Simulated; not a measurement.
# An interface of Al on AlN, part 3 of 3

This session takes AlN and sets out to strain Al to the base's plane, then build the interface, and read its line-up and energy.

DFT PBE, scalar-relativistic, plane waves, PAW.

### 8 The interface relaxed

input.yaml reads:

```yaml
crystal:
  lattice:
    - [5.9142640745, 0.0, 0.0]
    - [-2.485110471, 9.0559275298, 0.0]
    - [0.0, 0.0, 14.5290460235]
  atoms:
    - { symbol: "N", position: [0.2213789137, 0.5368964856, 0.0344138217] }
    - { symbol: "N", position: [0.2213789137, 0.2035631523, 0.0344138217] }
    - { symbol: "N", position: [0.2213789137, 0.870229819, 0.0344138217] }
    - { symbol: Al, position: [0.2377696357, 0.7062949393, 0.1085794257] }
    - { symbol: Al, position: [0.2377696357, 0.3729616059, 0.1085794257] }
    - { symbol: Al, position: [0.2377696357, 1.0396282726, 0.1085794257] }
    - { symbol: Al, position: [-0.2998830125, 0.6166861646, 0.1359392897] }
    - { symbol: Al, position: [-0.2998830125, 0.2833528313, 0.1359392897] }
    - { symbol: Al, position: [-0.2998830125, 0.9500194979, 0.1359392897] }
    - { symbol: "N", position: [0.5331156729, 0.7555192788, 0.1712131418] }
    - { symbol: "N", position: [0.5331156729, 0.4221859455, 0.1712131418] }
    - { symbol: "N", position: [0.5331156729, 1.0888526122, 0.1712131418] }
    - { symbol: "N", position: [-0.0045369752, 0.6659105041, 0.1985730059] }
    - { symbol: "N", position: [-0.0045369752, 0.3325771708, 0.1985730059] }
    - { symbol: "N", position: [-0.0045369752, 0.9992438375, 0.1985730059] }
    - { symbol: Al, position: [0.0118537468, 0.8353089578, 0.2727386098] }
    - { symbol: Al, position: [0.0118537468, 0.5019756245, 0.2727386098] }
    - { symbol: Al, position: [0.0118537468, 1.1686422911, 0.2727386098] }
    - { symbol: Al, position: [-0.5257989014, 0.7457001831, 0.3000984738] }
    - { symbol: Al, position: [-0.5257989014, 0.4123668498, 0.3000984738] }
    - { symbol: Al, position: [-0.5257989014, 1.0790335164, 0.3000984738] }
    - { symbol: "N", position: [0.307199784, 0.8845332973, 0.3353723259] }
    - { symbol: "N", position: [0.307199784, 0.551199964, 0.3353723259] }
    - { symbol: "N", position: [0.307199784, 1.2178666307, 0.3353723259] }
    - { symbol: "N", position: [-0.2304528641, 0.7949245226, 0.36273219] }
    - { symbol: "N", position: [-0.2304528641, 0.4615911893, 0.36273219] }
    - { symbol: "N", position: [-0.2304528641, 1.128257856, 0.36273219] }
    - { symbol: Al, position: [-0.2140621421, 0.9643229763, 0.4368977939] }
    - { symbol: Al, position: [-0.2140621421, 0.630989643, 0.4368977939] }
    - { symbol: Al, position: [-0.2140621421, 1.2976563096, 0.4368977939] }
    - { symbol: Al, position: [-0.7517147903, 0.8747142016, 0.4642576579] }
    - { symbol: Al, position: [-0.7517147903, 0.5413808683, 0.4642576579] }
    - { symbol: Al, position: [-0.7517147903, 1.208047535, 0.4642576579] }
    - { symbol: "N", position: [0.0812838951, 1.0135473159, 0.4995315101] }
    - { symbol: "N", position: [0.0812838951, 0.6802139825, 0.4995315101] }
    - { symbol: "N", position: [0.0812838951, 1.3468806492, 0.4995315101] }
    - { symbol: Al, position: [0.5812838951, 1.8468806492, 0.6337454149] }
    - { symbol: Al, position: [1.0812838951, 1.8468806492, 0.6337454149] }
    - { symbol: Al, position: [0.4146172285, 1.5135473159, 0.6337454149] }
    - { symbol: Al, position: [0.9146172285, 1.5135473159, 0.6337454149] }
    - { symbol: Al, position: [0.2479505618, 1.1802139825, 0.6337454149] }
    - { symbol: Al, position: [0.7479505618, 1.1802139825, 0.6337454149] }
    - { symbol: Al, position: [0.420818635, 2.0143872585, 0.7669726659] }
    - { symbol: Al, position: [0.920818635, 2.0143872585, 0.7669726659] }
    - { symbol: Al, position: [0.2541519683, 1.6810539252, 0.7669726659] }
    - { symbol: Al, position: [0.7541519683, 1.6810539252, 0.7669726659] }
    - { symbol: Al, position: [0.0874853017, 1.3477205918, 0.7669726659] }
    - { symbol: Al, position: [0.5874853017, 1.3477205918, 0.7669726659] }
    - { symbol: Al, position: [0.2603533749, 2.1818938678, 0.9001999169] }
    - { symbol: Al, position: [0.7603533749, 2.1818938678, 0.9001999169] }
    - { symbol: Al, position: [0.0936867082, 1.8485605345, 0.9001999169] }
    - { symbol: Al, position: [0.5936867082, 1.8485605345, 0.9001999169] }
    - { symbol: Al, position: [-0.0729799584, 1.5152272011, 0.9001999169] }
    - { symbol: Al, position: [0.4270200416, 1.5152272011, 0.9001999169] }
basis:
  ecutwfc: 420
kpoints:
  mp_grid: { grid: [6, 4, 2] }
hamiltonian:
  xc: pbe
scf:
  occupations: { method: gaussian, width: 0.1 }
output:
  forces: true
  stress: true
  eigenvalues: true
  populations: true
  write_density: true
  write_potential: true
  elf: true
  volumetric_format: npy
relax:
  adjacent_minimum: "off"
  f_tol: 0.02
  max_steps: 70
  cell: { fix: [a, b, gamma, alpha, beta], stress_tol: 0.15 }
```

Command:

```console
> dft run input.yaml --threads 4 --pin off --max-ram 10240MiB --backend cpu --events-out ev --progress --plain --runs-dir out
```

Log:

```text
Warning: RAYON_NUM_THREADS=4 ignored (pool sized by the plan → 4); use --threads N
Engine: dft, x86_64-unknown-linux-gnu
Pseudopotentials: kind: paw
Pseudopotential: N, paw, valence charge 5, recommended cutoff 420 eV (normal), N.paw
Pseudopotential: Al, paw, valence charge 3, recommended cutoff 420 eV (normal), Al.paw
Functional definition: PBE
  parameter kappa = 0.804
  parameter beta = 0.06672455060314922
  exchange = pbe_x(kappa = kappa, mu = beta*pi^2/3)
  correlation = pbe_c(beta = beta)
Crystal: 54 atoms, lattice volume = 778.163 Å³
Basis set: ecut = 420 eV, 15219 PW (Γ), exchange–correlation on 80×128×200 points (8 copies of the dense FFT grid, shifted against one another)
Bands: 153, of which v1, the nominal top of the filled ones, is band 99 counted from 1 (98 counted from 0)
Symmetry: 1 space group operations
Space group: P1 (ITA 1), of the structure as read, at distance tolerance 9.2e-5 Å
k-points: 28 of 48 (time reversal used)
Non-local potential: N, projectors of the file, l = 0: 2, l = 1: 2, l = 2: 1
Non-local potential: Al, projectors of the file, l = 0: 2, l = 1: 2, l = 2: 1
PAW form: soft (Blöchl's): semilocal exchange-correlation on the pseudo side does not see the compensation charge
PAW one-centre angular grid: N, 110 points (default); XC on 64 Gauss nodes
PAW one-centre angular grid: Al, 110 points (default); XC on 64 Gauss nodes
Initial density: superposition of atomic densities (neutral atoms: chi_scale 0, normalization atom), corrected by the library's trained network
Initial wavefunctions: pseudopotential atomic-orbital guess
Functional: x = pbe(κ = 0.804, μ = 0.2195149727645171), c = pbe(β = 0.06672455060314922)
SCF iter   1: F=—  HF=-26292.029174 eV  |F-HF|=—  |Δ(HF+E_count)|=         —  Δρ=3.48e-3  dr2=4.98e-1  ethr=1.77e-3  ⟨swp⟩=6.0  Hψ=20001  notcnv=0  defer=494
preconditioner: auto → Kerker (q_TF=auto, 2.172 Å⁻¹)  [metal: Δε(μ)=0.008 eV  Ē_g=9.761 eV  σ=0.100 eV  W_gap=0.04  n_scr=134 (ndim 8)  ℏωp=18.7 eV  f_vac=0.000  D(μ)=14.37/eV (n_scr^D=80)]
SCF iter   2: F=—  HF=-26292.005536 eV  |F-HF|=—  |Δ(HF+E_count)|=   2.36e-2  Δρ=2.04e-3  dr2=2.53e-1  ethr=2.51e-4  ⟨swp⟩=1.0  Hψ=4928  notcnv=0  defer=610
SCF iter   3: F=—  HF=-26291.984142 eV  |F-HF|=—  |Δ(HF+E_count)|=   2.14e-2  Δρ=4.87e-4  dr2=2.46e-2  ethr=1.28e-4  ⟨swp⟩=2.0  Hψ=3246  notcnv=0  defer=610
SCF iter   4: F=—  HF=-26291.982022 eV  |F-HF|=—  |Δ(HF+E_count)|=   2.12e-3  Δρ=2.75e-4  dr2=9.44e-3  ethr=1.24e-5  ⟨swp⟩=1.0  Hψ=3015  notcnv=0  defer=610
SCF iter   5: F=—  HF=-26291.980860 eV  |F-HF|=—  |Δ(HF+E_count)|=   1.16e-3  Δρ=1.47e-4  dr2=1.30e-3  ethr=4.77e-6  ⟨swp⟩=2.0  Hψ=3342  notcnv=0  defer=610
SCF iter   6: F=—  HF=-26291.980655 eV  |F-HF|=—  |Δ(HF+E_count)|=   2.05e-4  Δρ=7.10e-5  dr2=1.84e-4  ethr=6.57e-7  ⟨swp⟩=2.8  Hψ=5645  notcnv=0  defer=610
SCF iter   7: F=—  HF=-26291.980628 eV  |F-HF|=—  |Δ(HF+E_count)|=   2.75e-5  Δρ=2.50e-5  dr2=1.86e-5  ethr=9.29e-8  ⟨swp⟩=2.0  Hψ=4625  notcnv=0  defer=610
SCF iter   8: F=—  HF=-26291.980445 eV  |F-HF|=—  |Δ(HF+E_count)|=   1.82e-4  Δρ=9.47e-6  dr2=1.40e-6  ethr=9.42e-9  ⟨swp⟩=2.1  Hψ=7042  notcnv=0  defer=643
SCF iter   9: F=—  HF=-26291.980445 eV  |F-HF|=—  |Δ(HF+E_count)|=   1.59e-7  Δρ=2.34e-6  dr2=1.19e-7  ethr=7.06e-10  ⟨swp⟩=2.0  Hψ=5379  notcnv=0  defer=643
SCF iter  10: F=-26291.980445 eV  HF=-26291.980445 eV  |F-HF|=1.06e-8  |Δ(HF+E_count)|=   9.71e-9  Δρ=7.32e-7  dr2=1.46e-8  ethr=5.05e-11  ⟨swp⟩=19.0  Hψ=32442  notcnv=0
SCF 1 converged in 10 iterations: F = -26291.980445 eV  dr2 = 1.46e-8
relax step   1: F+E_penalty+E_count = -26291.98044518 eV  Δ(F+E_penalty+E_count) = +0.000e0 eV  max|allowed force component| = 2.384e0 eV/Å  Δτ_max = 0.0000 Å  P = -4.605 GPa  Ω = 778.163 Å³  fix = [a, b, alpha, beta, gamma]  reactions: a -3.520, b -3.932 GPa; alpha +0.700, beta +0.335, gamma +1.423 GPa/rad  (10 SCF iters, dr2 threshold 1.00e-7 eV, accepted)
Crystal: 54 atoms, lattice volume = 752.238 Å³
Basis set: ecut = 420 eV, 14717 PW (Γ), exchange–correlation on 80×128×200 points (8 copies of the dense FFT grid, shifted against one another)
Initial density: handed on by an earlier stage of this run
Initial wavefunctions: those handed on with the density
iter 1 solved again at ethr=7.26e-4 eV; its pass at ethr=3.10e-3 eV (dr2=1.44e0 eV) is discarded
SCF iter   1: F=—  HF=-26295.362339 eV  |F-HF|=—  |Δ(HF+E_count)|=         —  Δρ=9.84e-3  dr2=1.46e0  ethr=7.26e-4  ⟨swp⟩=7.1  Hψ=20593  notcnv=0  defer=27
preconditioner: auto → Kerker (q_TF=auto, 2.184 Å⁻¹)  [metal: Δε(μ)=0.005 eV  Ē_g=9.975 eV  σ=0.100 eV  W_gap=0.03  n_scr=132 (ndim 8)  ℏωp=19.1 eV  f_vac=0.000  D(μ)=8.98/eV (n_scr^D=44)]
SCF iter   2: F=—  HF=-26295.197083 eV  |F-HF|=—  |Δ(HF+E_count)|=   1.65e-1  Δρ=5.18e-3  dr2=5.21e-1  ethr=7.26e-4  ⟨swp⟩=1.1  Hψ=4704  notcnv=0  defer=20
SCF iter   3: F=—  HF=-26295.127368 eV  |F-HF|=—  |Δ(HF+E_count)|=   6.97e-2  Δρ=9.16e-4  dr2=5.08e-2  ethr=2.63e-4  ⟨swp⟩=2.8  Hψ=5840  notcnv=0  defer=20
SCF iter   4: F=—  HF=-26295.122759 eV  |F-HF|=—  |Δ(HF+E_count)|=   4.61e-3  Δρ=3.29e-4  dr2=1.48e-2  ethr=2.57e-5  ⟨swp⟩=1.4  Hψ=3519  notcnv=0  defer=22
SCF iter   5: F=—  HF=-26295.121102 eV  |F-HF|=—  |Δ(HF+E_count)|=   1.66e-3  Δρ=1.97e-4  dr2=2.79e-3  ethr=7.47e-6  ⟨swp⟩=1.7  Hψ=3562  notcnv=0  defer=22
SCF iter   6: F=—  HF=-26295.120603 eV  |F-HF|=—  |Δ(HF+E_count)|=   4.99e-4  Δρ=1.32e-4  dr2=6.39e-4  ethr=1.41e-6  ⟨swp⟩=1.1  Hψ=4424  notcnv=0  defer=728
SCF iter   7: F=—  HF=-26295.120511 eV  |F-HF|=—  |Δ(HF+E_count)|=   9.21e-5  Δρ=4.66e-5  dr2=8.48e-5  ethr=3.22e-7  ⟨swp⟩=2.1  Hψ=5242  notcnv=0  defer=728
SCF iter   8: F=—  HF=-26295.120492 eV  |F-HF|=—  |Δ(HF+E_count)|=   1.90e-5  Δρ=1.56e-5  dr2=7.30e-6  ethr=4.28e-8  ⟨swp⟩=2.1  Hψ=5535  notcnv=0  defer=728
SCF iter   9: F=-26295.120490 eV  HF=-26295.120491 eV  |F-HF|=7.57e-7  |Δ(HF+E_count)|=   1.21e-6  Δρ=4.51e-6  dr2=8.91e-7  ethr=2.73e-9  ⟨swp⟩=20.2  Hψ=37581  notcnv=0
SCF 2 converged in 9 iterations: F = -26295.120490 eV  dr2 = 8.91e-7
relax step   2: F+E_penalty+E_count = -26295.12049014 eV  Δ(F+E_penalty+E_count) = -3.140e0 eV  max|allowed force component| = 1.404e0 eV/Å  Δτ_max = 0.1949 Å  P = -2.991 GPa  Ω = 752.238 Å³  energy of the carried Pulay correction = +4.283e-2 eV  fix = [a, b, alpha, beta, gamma]  reactions: a -1.808, b -2.838 GPa; alpha +1.021, beta +0.380, gamma +1.000 GPa/rad  (9 SCF iters, dr2 threshold 5.40e-6 eV, accepted)
Crystal: 54 atoms, lattice volume = 729.181 Å³
Basis set: ecut = 420 eV, 14267 PW (Γ), exchange–correlation on 80×128×200 points (8 copies of the dense FFT grid, shifted against one another)
iter 1 solved again at ethr=7.26e-4 eV; its pass at ethr=3.10e-3 eV (dr2=1.44e0 eV) is discarded
SCF iter   1: F=—  HF=-26296.926859 eV  |F-HF|=—  |Δ(HF+E_count)|=         —  Δρ=1.09e-2  dr2=1.45e0  ethr=7.26e-4  ⟨swp⟩=6.8  Hψ=19851  notcnv=0  defer=15
preconditioner: auto → Kerker (q_TF=auto, 2.195 Å⁻¹)  [metal: Δε(μ)=0.013 eV  Ē_g=10.201 eV  σ=0.100 eV  W_gap=0.07  n_scr=132 (ndim 8)  ℏωp=19.3 eV  f_vac=0.000  D(μ)=8.70/eV (n_scr^D=44)]
SCF iter   2: F=—  HF=-26296.686953 eV  |F-HF|=—  |Δ(HF+E_count)|=   2.40e-1  Δρ=4.78e-3  dr2=3.35e-1  ethr=7.26e-4  ⟨swp⟩=1.9  Hψ=6429  notcnv=0  defer=213
SCF iter   3: F=—  HF=-26296.628530 eV  |F-HF|=—  |Δ(HF+E_count)|=   5.84e-2  Δρ=1.97e-3  dr2=6.80e-2  ethr=1.69e-4  ⟨swp⟩=2.1  Hψ=5165  notcnv=0  defer=213
SCF iter   4: F=—  HF=-26296.615256 eV  |F-HF|=—  |Δ(HF+E_count)|=   1.33e-2  Δρ=4.01e-4  dr2=7.69e-3  ethr=3.44e-5  ⟨swp⟩=2.3  Hψ=5460  notcnv=0  defer=213
SCF iter   5: F=—  HF=-26296.613955 eV  |F-HF|=—  |Δ(HF+E_count)|=   1.30e-3  Δρ=1.30e-4  dr2=1.39e-3  ethr=3.89e-6  ⟨swp⟩=2.7  Hψ=5533  notcnv=0  defer=213
SCF iter   6: F=—  HF=-26296.613633 eV  |F-HF|=—  |Δ(HF+E_count)|=   3.23e-4  Δρ=5.88e-5  dr2=2.27e-4  ethr=7.01e-7  ⟨swp⟩=1.1  Hψ=4164  notcnv=0  defer=879
SCF iter   7: F=—  HF=-26296.613606 eV  |F-HF|=—  |Δ(HF+E_count)|=   2.63e-5  Δρ=3.68e-5  dr2=8.07e-5  ethr=1.15e-7  ⟨swp⟩=2.4  Hψ=5449  notcnv=0  defer=879
SCF iter   8: F=—  HF=-26296.613593 eV  |F-HF|=—  |Δ(HF+E_count)|=   1.35e-5  Δρ=1.67e-5  dr2=1.08e-5  ethr=4.08e-8  ⟨swp⟩=2.1  Hψ=4380  notcnv=0  defer=879
SCF iter   9: F=-26296.613590 eV  HF=-26296.613591 eV  |F-HF|=5.20e-7  |Δ(HF+E_count)|=   1.95e-6  Δρ=5.98e-6  dr2=7.06e-7  ethr=2.73e-9  ⟨swp⟩=19.4  Hψ=38353  notcnv=0
SCF 3 converged in 9 iterations: F = -26296.613590 eV  dr2 = 7.06e-7
relax step   3: F+E_penalty+E_count = -26296.61359041 eV  Δ(F+E_penalty+E_count) = -1.493e0 eV  max|allowed force component| = 1.088e0 eV/Å  Δτ_max = 0.1951 Å  P = -0.228 GPa  Ω = 729.181 Å³  energy of the carried Pulay correction = +8.216e-2 eV  fix = [a, b, alpha, beta, gamma]  reactions: a +0.267, b -2.420 GPa; alpha +1.267, beta +0.685, gamma +0.369 GPa/rad  (9 SCF iters, dr2 threshold 5.40e-6 eV, accepted)
Crystal: 54 atoms, lattice volume = 726.542 Å³
Basis set: ecut = 420 eV, 14219 PW (Γ), exchange–correlation on 80×128×200 points (8 copies of the dense FFT grid, shifted against one another)
iter 1 solved again at ethr=3.72e-4 eV; its pass at ethr=3.10e-3 eV (dr2=7.37e-1 eV) is discarded
SCF iter   1: F=—  HF=-26297.414776 eV  |F-HF|=—  |Δ(HF+E_count)|=         —  Δρ=5.77e-3  dr2=7.43e-1  ethr=3.72e-4  ⟨swp⟩=5.2  Hψ=19367  notcnv=0  defer=3
preconditioner: auto → Kerker (q_TF=auto, 2.197 Å⁻¹)  [metal: Δε(μ)=0.005 eV  Ē_g=10.197 eV  σ=0.100 eV  W_gap=0.03  n_scr=132 (ndim 8)  ℏωp=19.4 eV  f_vac=0.000  D(μ)=9.51/eV (n_scr^D=50)]
SCF iter   2: F=—  HF=-26297.347911 eV  |F-HF|=—  |Δ(HF+E_count)|=   6.69e-2  Δρ=3.41e-3  dr2=2.83e-1  ethr=3.72e-4  ⟨swp⟩=1.1  Hψ=4401  notcnv=0  defer=1
SCF iter   3: F=—  HF=-26297.313661 eV  |F-HF|=—  |Δ(HF+E_count)|=   3.42e-2  Δρ=1.12e-3  dr2=1.60e-2  ethr=1.43e-4  ⟨swp⟩=1.4  Hψ=4515  notcnv=0  defer=1
SCF iter   4: F=—  HF=-26297.311698 eV  |F-HF|=—  |Δ(HF+E_count)|=   1.96e-3  Δρ=3.72e-4  dr2=4.41e-3  ethr=8.10e-6  ⟨swp⟩=2.0  Hψ=6323  notcnv=0  defer=1
SCF iter   5: F=—  HF=-26297.311521 eV  |F-HF|=—  |Δ(HF+E_count)|=   1.77e-4  Δρ=1.30e-4  dr2=1.41e-3  ethr=2.23e-6  ⟨swp⟩=1.0  Hψ=4261  notcnv=0  defer=5
SCF iter   6: F=—  HF=-26297.311357 eV  |F-HF|=—  |Δ(HF+E_count)|=   1.65e-4  Δρ=1.66e-4  dr2=4.72e-4  ethr=7.10e-7  ⟨swp⟩=2.3  Hψ=6279  notcnv=0  defer=5
SCF iter   7: F=—  HF=-26297.311283 eV  |F-HF|=—  |Δ(HF+E_count)|=   7.37e-5  Δρ=5.60e-5  dr2=1.10e-4  ethr=2.39e-7  ⟨swp⟩=2.0  Hψ=6071  notcnv=0  defer=5
SCF iter   8: F=—  HF=-26297.311270 eV  |F-HF|=—  |Δ(HF+E_count)|=   1.31e-5  Δρ=3.24e-5  dr2=2.71e-5  ethr=5.56e-8  ⟨swp⟩=2.2  Hψ=6091  notcnv=0  defer=5
SCF iter   9: F=—  HF=-26297.311267 eV  |F-HF|=—  |Δ(HF+E_count)|=   2.82e-6  Δρ=1.60e-5  dr2=6.12e-6  ethr=1.37e-8  ⟨swp⟩=2.2  Hψ=6090  notcnv=0  defer=5
```

Wall time 20 min (4 threads of Intel Xeon at 2.50GHz (Skylake/Cascade Lake), shared host).

Time ran out before the run ended; nothing from it is used below.

### 9 What came out

This closing draws on all 3 parts.

```
                                quantity           value
strain of the film in the plane (xx, yy)  +3.5 %, +5.7 %
               strain energy of the film     19 meV/atom
```
